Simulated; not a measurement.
# ZrO2 with a defect (As on an O site): a single-point run

Aim: the field gradients at the nuclei of ZrO2 with a defect (As on an O site), from a sound single-point run.

Program: an electronic-structure code. Level of theory: Kohn-Sham DFT, with the functional, basis and potentials that each input names. These are calculated values, not measurements.

### Step 1. The system as given

The structure is triclinic, space group P1 (No. 1). The conventional cell has a = 6.791 Å, b = 7.319 Å, c = 7.319 Å, α = 90.59°, β = 116.46°, γ = 116.46°. Zr (site symmetry 1) is surrounded by 1 As at 2.05 Å and 6 O at 2.06 to 2.27 Å. Zr (site symmetry 1) has 7 O at 2.05 to 2.27 Å as nearest neighbours. Around Zr (site symmetry 1) lie 6 O at 2.05 to 2.27 Å and 1 As at 2.06 Å. Around Zr (site symmetry 1) lie 6 O at 2.05 to 2.27 Å and 1 As at 2.16 Å. Only part of the 24 independent sites is listed.

The cell carries a charge of -1 e.

As a file:

```cif
data_structure
_symmetry_space_group_name_H-M 'P 1'
_symmetry_Int_Tables_number 1
_cell_length_a 7.4431
_cell_length_b 6.7908
_cell_length_c 7.3194
_cell_angle_alpha 63.543
_cell_angle_beta 65.376
_cell_angle_gamma 61.690
_cell_volume 281.52
loop_
_atom_site_label
_atom_site_type_symbol
_atom_site_fract_x
_atom_site_fract_y
_atom_site_fract_z
_atom_site_occupancy
Zr1 Zr 0.98625 0.22275 0.05345 1
Zr2 Zr 0.48625 0.72275 0.55345 1
Zr3 Zr 0.05345 0.23755 0.48625 1
Zr4 Zr 0.55345 0.73755 0.98625 1
Zr5 Zr 0.51375 0.27725 0.44655 1
Zr6 Zr 0.01375 0.77725 0.94655 1
Zr7 Zr 0.44655 0.26245 0.01375 1
Zr8 Zr 0.94655 0.76245 0.51375 1
O1 O 0.39305 0.08615 0.36285 1
O2 O 0.89305 0.58615 0.86285 1
O3 O 0.86285 0.15795 0.39305 1
O4 O 0.36285 0.65795 0.89305 1
O5 O 0.10695 0.41385 0.13715 1
O6 O 0.60695 0.91385 0.63715 1
O7 O 0.63715 0.34205 0.10695 1
O8 O 0.13715 0.84205 0.60695 1
As1 As 0.30420 0.04210 0.02730 1
O9 O 0.80420 0.54210 0.52730 1
O10 O 0.02730 0.12640 0.80420 1
O11 O 0.52730 0.62640 0.30420 1
O12 O 0.19580 0.45790 0.47270 1
O13 O 0.69580 0.95790 0.97270 1
O14 O 0.47270 0.37360 0.69580 1
O15 O 0.97270 0.87360 0.19580 1
```

### Step 2. The calculation

The input, input.yaml:

```yaml
crystal:
  lattice:
    - [-0.8477618041, 5.2023, 5.2551587544]
    - [4.3009381959, 0.0, 5.2551587544]
    - [5.1487, 5.2023, 0.0]
  atoms:
    - { symbol: Zr, position: [0.98625, 0.22275, 0.05345] }
    - { symbol: Zr, position: [0.48625, 0.72275, 0.55345] }
    - { symbol: Zr, position: [0.05345, 0.23755, 0.48625] }
    - { symbol: Zr, position: [0.55345, 0.73755, 0.98625] }
    - { symbol: Zr, position: [0.51375, 0.27725, 0.44655] }
    - { symbol: Zr, position: [0.01375, 0.77725, 0.94655] }
    - { symbol: Zr, position: [0.44655, 0.26245, 0.01375] }
    - { symbol: Zr, position: [0.94655, 0.76245, 0.51375] }
    - { symbol: O, position: [0.39305, 0.08615, 0.36285] }
    - { symbol: O, position: [0.89305, 0.58615, 0.86285] }
    - { symbol: O, position: [0.86285, 0.15795, 0.39305] }
    - { symbol: O, position: [0.36285, 0.65795, 0.89305] }
    - { symbol: O, position: [0.10695, 0.41385, 0.13715] }
    - { symbol: O, position: [0.60695, 0.91385, 0.63715] }
    - { symbol: O, position: [0.63715, 0.34205, 0.10695] }
    - { symbol: O, position: [0.13715, 0.84205, 0.60695] }
    - { symbol: As, position: [0.3042, 0.0421, 0.0273] }
    - { symbol: O, position: [0.8042, 0.5421, 0.5273] }
    - { symbol: O, position: [0.0273, 0.1264, 0.8042] }
    - { symbol: O, position: [0.5273, 0.6264, 0.3042] }
    - { symbol: O, position: [0.1958, 0.4579, 0.4727] }
    - { symbol: O, position: [0.6958, 0.9579, 0.9727] }
    - { symbol: O, position: [0.4727, 0.3736, 0.6958] }
    - { symbol: O, position: [0.9727, 0.8736, 0.1958] }
total_charge: -1
kpoints:
  mp_grid: { grid: [3, 3, 3] }
scf:
  occupations: { method: fermi_dirac, width: 0.01 }
  mixing: { algorithm: anderson, beta: 0.9, ndim: 8 }
hamiltonian:
  xc: pbe
  pseudopotentials: { kind: nc }
output:
  forces: true
  stress: true
  populations: true
  efg:
    quadrupole_moments_barn: { Zr: -0.176, O: -0.02558, As: 0.311 }
    contact_densities: true
```

Started as:

```sh
> dft run input.yaml --threads 1 --pin off --max-ram 3072MiB --backend cpu --events-out ev --progress --plain --runs-dir out
```

Standard output:

```text
Error: output.efg without hamiltonian.pseudopotentials.kind: paw|paw_fr|all_electron or hamiltonian.pseudopotentials.kind: all_electron — the all-electron EFG reconstruction needs the PAW one-centre densities; drop the efg request, or set kind: paw (paw_fr under spin-orbit coupling) (under a functional that reads the kinetic-energy density, kind: paw is refused in some combinations and carries risks of its own in the rest: see hamiltonian.xc for the refusals and hamiltonian.pseudopotentials.kind for the risks, both in the input reference; kind: paw is refused beside gw.static_remainder)
```

Run time: 0.03 s. Hardware: 1 thread of Arm Neoverse V1, shared host; peak memory 0.032 GiB.

### Step 3. Diagnosis

The program refused the input before any cycle. The line that matters: «output.efg without hamiltonian.pseudopotentials.kind: paw|paw_fr|all_electron or hamiltonian.pseudopotentials.kind: all_electron — the all-electron EFG reconstruction needs the PAW one-centre densities; drop the efg request ...»


Remedy: leave the request out or change the method.

### Step 4. Results

| quantity | value |
| --- | --- |
| ending | refused |
| cause | not implemented for this set-up |

The run has to be repeated with the input mended.
